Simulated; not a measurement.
# SiC2N4: rattled cells

Aim: for SiC2N4, see what random moves of the atoms cost.

Method: DFT PBE, scalar-relativistic, plane waves, PAW.

3 further runs of the same task are left out: 1 that didn't finish, 2 set aside as unsound or not needed.

## 1. The structure to begin with

It takes space group Pn-3m (No. 224, cubic). The conventional cell has a = 6.686 Å, b = 6.686 Å, c = 6.686 Å, α = 90.00°, β = 90.00°, γ = 90.00°. Si (site symmetry -43m) has 4 N at 1.69 Å as nearest neighbours. C (site symmetry -3m) is surrounded by 2 N at 1.21 Å. Around N (site symmetry 3m) lie 1 C at 1.21 Å.

Structure file:

```
CELL_PARAMETERS angstrom
6.68629 0.00000 0.00000
0.00000 6.68629 0.00000
0.00000 0.00000 6.68629
ATOMIC_POSITIONS crystal
Si 0.00000 0.00000 0.00000
Si 0.50000 0.50000 0.50000
C 0.75000 0.75000 0.75000
C 0.75000 0.25000 0.25000
C 0.25000 0.25000 0.75000
C 0.25000 0.75000 0.25000
N 0.85436 0.85436 0.85436
N 0.64564 0.35436 0.35436
N 0.14564 0.14564 0.85436
N 0.35436 0.64564 0.35436
N 0.85436 0.14564 0.14564
N 0.64564 0.64564 0.64564
N 0.14564 0.85436 0.14564
N 0.35436 0.35436 0.64564
```

This cell was relaxed beforehand with the same method: volume 21.35 Å³/atom, gap on the mesh 4.25 eV.

## 2. Zero of energy

The reference gives a free energy of -5349.7660 eV, pressure 0.01 GPa, largest force 0.001 eV/Å and gap on the mesh 4.25 eV. It was computed beforehand with the settings of the runs below.

## 3. The scan: rattled cells

All atoms are moved at random with no net shift, in some cells together with a random strain.

## 4. At rms move = 0.094 Å

File input.yaml:

```yaml
crystal:
  lattice:
    - [6.6862872228, 0.0, 0.0]
    - [0.0, 6.6862872228, 0.0]
    - [0.0, 0.0, 6.6862872228]
  atoms:
    - { symbol: Si, position: [-0.0047244872, 0.0089384551, -0.0063665222] }
    - { symbol: Si, position: [0.5044672959, 0.4997882962, 0.4917929762] }
    - { symbol: C, position: [0.747428003, 0.7448382994, 0.7728219156] }
    - { symbol: C, position: [0.764385748, 0.2342325243, 0.2617515097] }
    - { symbol: C, position: [0.2357531431, 0.2398042434, 0.7428428921] }
    - { symbol: C, position: [0.2492646796, 0.7608656188, 0.2502653719] }
    - { symbol: "N", position: [0.8637645626, 0.8605462517, 0.8505309739] }
    - { symbol: "N", position: [0.6497631339, 0.3493601423, 0.3553282892] }
    - { symbol: "N", position: [0.1364571919, 0.1462965405, 0.8457482745] }
    - { symbol: "N", position: [0.3520630328, 0.6383485658, 0.3427444427] }
    - { symbol: "N", position: [0.8642219628, 0.1496186676, 0.1519364734] }
    - { symbol: "N", position: [0.6425271392, 0.6576945629, 0.6462767005] }
    - { symbol: "N", position: [0.1454935158, 0.8546519874, 0.1432832579] }
    - { symbol: "N", position: [0.3491350787, 0.3550158447, 0.6510434447] }
basis:
  ecutwfc: 420
kpoints:
  mp_grid: { grid: [4, 4, 4] }
hamiltonian:
  xc: pbe
scf:
  occupations: { method: gaussian, width: 0.05 }
output:
  forces: true
  stress: true
  eigenvalues: true
```

Started as:

```bash
dft run input.yaml --threads 4 --pin off --max-ram 9216MiB --backend cpu --events-out ev --progress --plain --runs-dir out
```

What it wrote:

```text
Warning: RAYON_NUM_THREADS=4 ignored (pool sized by the plan → 4); use --threads N
Engine: dft, x86_64-unknown-linux-gnu
Pseudopotentials: kind: paw
Pseudopotential: Si, paw, valence charge 4, recommended cutoff 420 eV (normal), Si.paw
Pseudopotential: C, paw, valence charge 4, recommended cutoff 420 eV (normal), C.paw
Pseudopotential: N, paw, valence charge 5, recommended cutoff 420 eV (normal), N.paw
Functional definition: PBE
  parameter kappa = 0.804
  parameter beta = 0.06672455060314922
  exchange = pbe_x(kappa = kappa, mu = beta*pi^2/3)
  correlation = pbe_c(beta = beta)
Crystal: 14 atoms, lattice volume = 298.920 Å³
Basis set: ecut = 420 eV, 5743 PW (Γ), exchange–correlation on 90×90×90 points (8 copies of the dense FFT grid, shifted against one another)
Bands: 46, of which v1, the nominal top of the filled ones, is band 32 counted from 1 (31 counted from 0)
Symmetry: 1 space group operations
Space group: P1 (ITA 1), of the structure as read, at distance tolerance 6.7e-5 Å
k-points: 36 of 64 (time reversal used)
Non-local potential: Si, projectors of the file, l = 0: 2, l = 1: 2, l = 2: 2
Non-local potential: C, projectors of the file, l = 0: 2, l = 1: 2, l = 2: 1
Non-local potential: N, projectors of the file, l = 0: 2, l = 1: 2, l = 2: 1
PAW form: soft (Blöchl's): semilocal exchange-correlation on the pseudo side does not see the compensation charge
PAW one-centre angular grid: Si, 110 points (default); XC on 64 Gauss nodes
PAW one-centre angular grid: C, 110 points (default); XC on 64 Gauss nodes
PAW one-centre angular grid: N, 110 points (default); XC on 64 Gauss nodes
Initial density: superposition of atomic densities (neutral atoms: chi_scale 0, normalization atom), corrected by the library's trained network
Initial wavefunctions: pseudopotential atomic-orbital guess
Functional: x = pbe(κ = 0.804, μ = 0.2195149727645171), c = pbe(β = 0.06672455060314922)
SCF iter   1: F=—  HF=-5348.483312 eV  |F-HF|=—  |Δ(HF+E_count)|=         —  Δρ=3.31e-3  dr2=2.86e-2  ethr=1.77e-3  ⟨swp⟩=8.4  Hψ=9051  notcnv=0  defer=46
preconditioner: auto → Resta (q_TF=auto, 2.110 Å⁻¹)  ε∞=2.5  [insulator: Δε(μ)=3.703 eV  Ē_g=14.004 eV  σ=0.050 eV  W_gap=1.00  n_scr=56 (ndim 8)  ℏωp=17.2 eV  f_vac=0.393  D(μ)=0.00/eV (n_scr^D=0)  ε∞_Penn≈2.5]
SCF iter   2: F=—  HF=-5348.487095 eV  |F-HF|=—  |Δ(HF+E_count)|=   3.78e-3  Δρ=1.68e-3  dr2=6.42e-3  ethr=4.47e-5  ⟨swp⟩=2.1  Hψ=2947  notcnv=0  defer=280
SCF iter   3: F=—  HF=-5348.487556 eV  |F-HF|=—  |Δ(HF+E_count)|=   4.60e-4  Δρ=8.90e-4  dr2=2.22e-3  ethr=1.00e-5  ⟨swp⟩=2.0  Hψ=2543  notcnv=0  defer=100
automatic band count: iteration 3 solves 41 bands in place of 46: the levels show a gap, and the empty bands left out lie too high to hold charge; the band table lists the bands solved (type scf.n_extra_bands for more)
SCF iter   4: F=—  HF=-5348.487426 eV  |F-HF|=—  |Δ(HF+E_count)|=   1.30e-4  Δρ=1.92e-4  dr2=1.60e-4  ethr=3.47e-6  ⟨swp⟩=2.0  Hψ=2060  notcnv=0  defer=100
SCF iter   5: F=—  HF=-5348.487436 eV  |F-HF|=—  |Δ(HF+E_count)|=   9.67e-6  Δρ=1.20e-4  dr2=6.40e-5  ethr=2.50e-7  ⟨swp⟩=2.0  Hψ=2378  notcnv=0  defer=100
SCF iter   6: F=—  HF=-5348.487278 eV  |F-HF|=—  |Δ(HF+E_count)|=   1.57e-4  Δρ=5.10e-5  dr2=9.78e-6  ethr=1.00e-7  ⟨swp⟩=2.1  Hψ=2115  notcnv=0  defer=100
SCF iter   7: F=—  HF=-5348.487279 eV  |F-HF|=—  |Δ(HF+E_count)|=   6.40e-7  Δρ=2.29e-5  dr2=1.91e-6  ethr=1.53e-8  ⟨swp⟩=2.0  Hψ=2287  notcnv=0  defer=100
SCF iter   8: F=—  HF=-5348.487279 eV  |F-HF|=—  |Δ(HF+E_count)|=   8.82e-8  Δρ=6.85e-6  dr2=1.66e-7  ethr=2.99e-9  ⟨swp⟩=2.0  Hψ=2379  notcnv=0  defer=100
SCF iter   9: F=-5348.487279 eV  HF=-5348.487279 eV  |F-HF|=6.30e-9  |Δ(HF+E_count)|=   1.60e-8  Δρ=2.57e-6  dr2=2.30e-8  ethr=1.56e-10  ⟨swp⟩=12.6  Hψ=7163  notcnv=0
SCF 1 converged in 9 iterations: F = -5348.487279 eV  dr2 = 2.30e-8
SCF converged after 9 iterations
Free energy (F): -5348.487279 eV
Harris-Foulkes:  -5348.487279 eV  (|F-HF|=6.30e-9)
Internal energy: -5348.487279 eV  (E = F + TS)
E sigma→0 (E₀):  -5348.487279 eV
Fermi energy:    1.129360 eV
--- Per-component energies (eV) ---
  E_band       = -553.862477
  E_kinetic    = 1503.144799
  E_local      = -5004.082129  (includes V_loc(G=0)·N_el)
  E_nonlocal   = 529.723165
  E_hartree    = 1768.828081
  E_xc         = -771.544231
  E_vxc        = -925.976794  (∫ρ·V_xc dr)
  E_paw        = -2449.213671  (= ΣΔE_a)
  E_vpaw       = -194.327400  (= ΣTr[D̂ρ^β])
  E_aug_tail   = 0.000874  (compensation charges beyond the density's cutoff)
  E_ewald      = -925.344167
  E_smearing   = -0.000000  (= −TS)
  E_closure    = -0.000000  (closes the sum)
  Σ components = -5348.487279   (vs F -5348.487279, Δ=0.00e0)
--- Forces (eV/Å), atoms counted from 1 ---
  atom   1  Si     1.62763268    -1.45196908     1.57158243
  atom   2  Si    -1.35002826    -0.16408974     1.57923547
  atom   3  C     -1.43309056    -0.72588186    -3.39930226
  atom   4  C     -5.98511241     6.02199103     5.01607890
  atom   5  C      6.30670848     6.29847880    -5.34808531
  atom   6  C      2.29296168    -3.02451050     1.78799262
  atom   7  N     -1.09785985    -0.98439262    -0.00852997
  atom   8  N      1.82147816    -1.86117621    -1.00103331
  atom   9  N     -3.91924449    -3.60331652     3.81650781
  atom  10  N     -0.09450966     0.75748290    -0.05963587
  atom  11  N      3.51983962    -3.25886702    -3.62582210
  atom  12  N      0.88680081     0.28623693     1.63695968
  atom  13  N     -2.05165718     2.48591666    -1.96899590
  atom  14  N     -0.52390162    -0.77586731     0.00305040
  max |Σ_I F_I| component: 3.54e-5 eV/Å
--- Stress (GPa, compression-positive) ---
        1.253640      -0.007525      -2.857916
       -0.007524       0.336686       0.063205
       -2.857913       0.063204       1.274834
  P = ⅓ Tr σ = 0.9551 GPa (9.551 kbar)
--- Band table (eV; the first three rows and the last of 36) ---
  k-point 0: bands = ["-19.5684", "-19.1861", "-18.8147", "-18.6548", "-17.4842", "-16.8794", "-16.6913", "-16.6206", "-12.5724", "-11.1305", "-9.5060", "-9.1117", "-8.8420", "-8.2539", "-7.9275", "-7.7679", "-5.8958", "-5.8809", "-5.5585", "-5.5070", "-5.3873", "-5.1374", "-5.0777", "-5.0064", "-2.6034", "-2.5171", "-2.3537", "-2.2742", "-2.1233", "-0.8847", "-0.7862", "-0.7195", "2.9782", "3.3622", "3.6913", "3.8643", "4.2450", "4.7193", "6.1703", "6.3147", "6.5216"]
  k-point 1: bands = ["-19.5593", "-19.1957", "-18.8080", "-18.6800", "-17.4013", "-16.9136", "-16.7230", "-16.6332", "-12.4606", "-11.3151", "-9.3948", "-9.1271", "-8.8125", "-8.2540", "-7.9506", "-7.7601", "-5.8728", "-5.8627", "-5.5882", "-5.5245", "-5.3794", "-5.1724", "-5.1131", "-5.0758", "-2.4713", "-2.4288", "-2.2698", "-2.2232", "-1.9368", "-1.0819", "-0.9745", "-0.9214", "3.1604", "3.6002", "3.8559", "3.9736", "4.1849", "4.9580", "5.6851", "5.8852", "6.0730"]
  k-point 2: bands = ["-19.5496", "-19.2060", "-18.7986", "-18.7065", "-17.2890", "-16.9873", "-16.7525", "-16.6386", "-12.3127", "-11.5236", "-9.2964", "-9.1492", "-8.7631", "-8.2675", "-7.9762", "-7.7482", "-5.8467", "-5.8416", "-5.6311", "-5.5305", "-5.3485", "-5.2474", "-5.1438", "-5.1326", "-2.3942", "-2.3463", "-2.1241", "-2.0784", "-1.5518", "-1.4217", "-1.2238", "-1.2073", "3.4658", "3.6484", "4.0405", "4.0759", "4.6292", "4.7372", "5.5296", "5.5513", "5.6688"]
  k-point 35: bands = ["-19.5631", "-19.1873", "-18.8155", "-18.6585", "-17.4857", "-16.8800", "-16.6915", "-16.6210", "-12.5708", "-11.1324", "-9.5046", "-9.1108", "-8.8405", "-8.2631", "-7.9451", "-7.7847", "-5.8542", "-5.8249", "-5.6144", "-5.5724", "-5.4373", "-5.1294", "-5.0320", "-4.9744", "-2.5480", "-2.4575", "-2.2837", "-2.2725", "-2.1147", "-0.9056", "-0.8042", "-0.7379", "3.1558", "3.2603", "3.6194", "4.0544", "4.7273", "5.5270", "5.7312", "5.8619", "6.2732"]
```

It took 12 s on 4 threads of Intel Xeon at 2.70GHz, shared host; peak memory 0.79 GiB.

## 5. At rms move = 0.042 Å

File input.yaml:

```yaml
crystal:
  lattice:
    - [6.6010529114, -0.0778280954, 0.3432869109]
    - [-0.0778280954, 6.9741291918, -0.0737553935]
    - [0.3432869109, -0.0737553935, 6.7455970226]
  atoms:
    - { symbol: Si, position: [0.0035140622, -0.0036332766, 0.0014890652] }
    - { symbol: Si, position: [0.5017672478, 0.5014196453, 0.495525196] }
    - { symbol: C, position: [0.7509479628, 0.751675833, 0.7470737182] }
    - { symbol: C, position: [0.7534081175, 0.2515549261, 0.2550369894] }
    - { symbol: C, position: [0.2449057078, 0.2490780298, 0.7505525037] }
    - { symbol: C, position: [0.2489214883, 0.7510961241, 0.2497751127] }
    - { symbol: "N", position: [0.846103541, 0.8627490369, 0.8539276527] }
    - { symbol: "N", position: [0.6458363564, 0.349667542, 0.3503849988] }
    - { symbol: "N", position: [0.1551064774, 0.1455502503, 0.8545462273] }
    - { symbol: "N", position: [0.3542305819, 0.6428972637, 0.3543612093] }
    - { symbol: "N", position: [0.8530943667, 0.1478350215, 0.1418788302] }
    - { symbol: "N", position: [0.6437994286, 0.6400365827, 0.6461854132] }
    - { symbol: "N", position: [0.1475728515, 0.859840277, 0.1485368294] }
    - { symbol: "N", position: [0.3507918102, 0.3502327441, 0.6507262539] }
basis:
  ecutwfc: 420
kpoints:
  mp_grid: { grid: [4, 4, 4] }
hamiltonian:
  xc: pbe
scf:
  occupations: { method: gaussian, width: 0.05 }
output:
  forces: true
  stress: true
  eigenvalues: true
```

Started as:

```bash
dft run input.yaml --threads 4 --pin off --max-ram 9216MiB --backend cpu --events-out ev --progress --plain --runs-dir out
```

What it wrote:

```text
Warning: RAYON_NUM_THREADS=4 ignored (pool sized by the plan → 4); use --threads N
[... 10 set-up lines as earlier in the session ...]
Crystal: 14 atoms, lattice volume = 309.650 Å³
Basis set: ecut = 420 eV, 6027 PW (Γ), exchange–correlation on 90×96×96 points (8 copies of the dense FFT grid, shifted against one another)
Bands: 46, of which v1, the nominal top of the filled ones, is band 32 counted from 1 (31 counted from 0)
[... 1 set-up line as earlier in the session ...]
Space group: P1 (ITA 1), of the structure as read, at distance tolerance 6.8e-5 Å
k-points: 36 of 64 (time reversal used)
[... 10 set-up lines as earlier in the session ...]
SCF iter   1: F=—  HF=-5347.776903 eV  |F-HF|=—  |Δ(HF+E_count)|=         —  Δρ=3.53e-3  dr2=3.25e-2  ethr=1.77e-3  ⟨swp⟩=8.1  Hψ=8919  notcnv=0  defer=34
preconditioner: auto → Resta (q_TF=auto, 2.098 Å⁻¹)  ε∞=2.5  [insulator: Δε(μ)=3.831 eV  Ē_g=13.808 eV  σ=0.050 eV  W_gap=1.00  n_scr=50 (ndim 8)  ℏωp=16.9 eV  f_vac=0.398  D(μ)=0.00/eV (n_scr^D=0)  ε∞_Penn≈2.5  vacuum switching on, ρ_ref=1.4e-2 e/Å³]
SCF iter   2: F=—  HF=-5347.781130 eV  |F-HF|=—  |Δ(HF+E_count)|=   4.23e-3  Δρ=1.75e-3  dr2=7.14e-3  ethr=5.08e-5  ⟨swp⟩=2.0  Hψ=3050  notcnv=0  defer=291
SCF iter   3: F=—  HF=-5347.781443 eV  |F-HF|=—  |Δ(HF+E_count)|=   3.12e-4  Δρ=8.83e-4  dr2=1.57e-3  ethr=1.12e-5  ⟨swp⟩=2.0  Hψ=2577  notcnv=0  defer=75
automatic band count: iteration 3 solves 40 bands in place of 46: the levels show a gap, and the empty bands left out lie too high to hold charge; the band table lists the bands solved (type scf.n_extra_bands for more)
SCF iter   4: F=—  HF=-5347.782112 eV  |F-HF|=—  |Δ(HF+E_count)|=   6.70e-4  Δρ=2.00e-4  dr2=1.24e-4  ethr=2.45e-6  ⟨swp⟩=2.1  Hψ=2299  notcnv=0  defer=75
SCF iter   5: F=—  HF=-5347.782163 eV  |F-HF|=—  |Δ(HF+E_count)|=   5.03e-5  Δρ=1.27e-4  dr2=7.38e-5  ethr=1.94e-7  ⟨swp⟩=2.0  Hψ=2408  notcnv=0  defer=75
SCF iter   6: F=—  HF=-5347.782339 eV  |F-HF|=—  |Δ(HF+E_count)|=   1.76e-4  Δρ=4.24e-5  dr2=5.05e-6  ethr=1.15e-7  ⟨swp⟩=2.0  Hψ=2199  notcnv=0  defer=75
SCF iter   7: F=—  HF=-5347.782340 eV  |F-HF|=—  |Δ(HF+E_count)|=   1.33e-6  Δρ=1.79e-5  dr2=9.25e-7  ethr=7.89e-9  ⟨swp⟩=2.7  Hψ=2456  notcnv=0  defer=75
SCF iter   8: F=—  HF=-5347.782341 eV  |F-HF|=—  |Δ(HF+E_count)|=   1.80e-7  Δρ=6.50e-6  dr2=1.24e-7  ethr=1.45e-9  ⟨swp⟩=2.0  Hψ=2226  notcnv=0  defer=75
SCF iter   9: F=-5347.782341 eV  HF=-5347.782341 eV  |F-HF|=1.30e-9  |Δ(HF+E_count)|=   1.31e-8  Δρ=1.91e-6  dr2=8.41e-9  ethr=1.56e-10  ⟨swp⟩=10.9  Hψ=6302  notcnv=0
SCF 1 converged in 9 iterations: F = -5347.782341 eV  dr2 = 8.41e-9
SCF converged after 9 iterations
Free energy (F): -5347.782341 eV
Harris-Foulkes:  -5347.782341 eV  (|F-HF|=1.30e-9)
Internal energy: -5347.782341 eV  (E = F + TS)
E sigma→0 (E₀):  -5347.782341 eV
Fermi energy:    0.967243 eV
--- Per-component energies (eV) ---
  E_band       = -560.711595
  E_kinetic    = 1493.822931
  E_local      = -5029.012199  (includes V_loc(G=0)·N_el)
  E_nonlocal   = 526.561387
  E_hartree    = 1781.577507
  E_xc         = -768.666456
  E_vxc        = -922.285379  (∫ρ·V_xc dr)
  E_paw        = -2447.984977  (= ΣΔE_a)
  E_vpaw       = -192.953662  (= ΣTr[D̂ρ^β])
  E_aug_tail   = 0.000875  (compensation charges beyond the density's cutoff)
  E_ewald      = -904.081408
  E_smearing   = -0.000000  (= −TS)
  E_closure    = -0.000000  (closes the sum)
  Σ components = -5347.782341   (vs F -5347.782341, Δ=0.00e0)
--- Forces (eV/Å), atoms counted from 1 ---
  atom   1  Si    -0.06816257    -0.41480741    -0.12926739
  atom   2  Si    -1.35862466     0.60698016     0.95499467
  atom   3  C     -0.92903543    -0.68571698    -0.40154769
  atom   4  C      3.36581408    -3.82900751    -3.65962010
  atom   5  C      1.79092316     2.07869931    -1.99788963
  atom   6  C      0.85639985    -0.72459728     0.73695799
  atom   7  N     -0.81457153    -1.67130488    -1.25333426
  atom   8  N     -4.07600316     4.82145164     3.86489474
  atom   9  N     -4.58533939    -6.32078111     5.35738249
  atom  10  N     -2.64101413     2.83312296    -2.73205775
  atom  11  N      0.89894291    -1.24211620    -0.41287787
  atom  12  N      2.19895973     2.36812729     1.78813679
  atom  13  N      1.95612540    -2.42685272     1.94948843
  atom  14  N      3.40559207     4.60680577    -4.06525638
  max |Σ_I F_I| component: 6.32e-6 eV/Å
--- Stress (GPa, compression-positive) ---
       -2.115646       1.796108     -11.376248
        1.796105      -2.069965       0.602123
      -11.376246       0.602125      -2.234536
  P = ⅓ Tr σ = -2.1400 GPa (-21.400 kbar)
--- Band table (eV; the first three rows and the last of 36) ---
  k-point 0: bands = ["-19.6253", "-19.3850", "-18.5263", "-18.2389", "-17.8863", "-17.4070", "-16.8490", "-16.5345", "-12.5198", "-11.3865", "-9.3387", "-9.2901", "-8.9517", "-8.3042", "-8.1618", "-8.1429", "-6.1296", "-5.9963", "-5.9085", "-5.6359", "-5.2100", "-5.0845", "-4.9256", "-4.8674", "-2.7618", "-2.6935", "-2.5370", "-2.4274", "-2.3686", "-1.1192", "-1.0252", "-0.9224", "2.9594", "3.0218", "3.3368", "3.4156", "4.1105", "4.6017", "5.3077", "5.6937"]
  k-point 1: bands = ["-19.6021", "-19.4159", "-18.5277", "-18.2681", "-17.7870", "-17.4566", "-16.8398", "-16.5678", "-12.3765", "-11.5901", "-9.3597", "-9.1846", "-8.8778", "-8.3589", "-8.1993", "-8.1106", "-6.0787", "-5.9910", "-5.9224", "-5.7336", "-5.2016", "-5.1073", "-4.9555", "-4.9277", "-2.6524", "-2.5147", "-2.4245", "-2.3978", "-2.2065", "-1.3149", "-1.2184", "-1.1481", "3.1219", "3.1694", "3.4202", "3.7198", "3.9836", "4.8170", "5.2435", "5.4994"]
  k-point 2: bands = ["-19.5675", "-19.4582", "-18.5289", "-18.2896", "-17.6190", "-17.5828", "-16.8281", "-16.6034", "-12.0456", "-11.9732", "-9.3705", "-9.1336", "-8.6512", "-8.5492", "-8.2148", "-8.0807", "-5.9843", "-5.9538", "-5.9379", "-5.9039", "-5.1922", "-5.1149", "-5.0112", "-4.9722", "-2.5592", "-2.4441", "-2.2810", "-2.1606", "-1.8003", "-1.6621", "-1.5749", "-1.4146", "3.2999", "3.4554", "3.5108", "3.6923", "4.4348", "4.5378", "5.1706", "5.2677"]
  k-point 35: bands = ["-19.6214", "-19.3866", "-18.5229", "-18.2439", "-17.8882", "-17.4071", "-16.8501", "-16.5340", "-12.5177", "-11.3883", "-9.3369", "-9.2881", "-8.9488", "-8.3158", "-8.1740", "-8.1557", "-6.1065", "-6.0046", "-5.8924", "-5.6697", "-5.2253", "-5.1370", "-4.8711", "-4.8515", "-2.7155", "-2.6321", "-2.4602", "-2.4227", "-2.3608", "-1.1407", "-1.0473", "-0.9372", "2.8569", "2.9175", "3.3337", "4.0922", "4.5820", "4.9662", "5.4137", "5.5911"]
```

Wall time 15 s (4 threads of Intel Xeon at 2.70GHz, shared host); peak memory 0.82 GiB.

(Continued in part 2 of 2.)
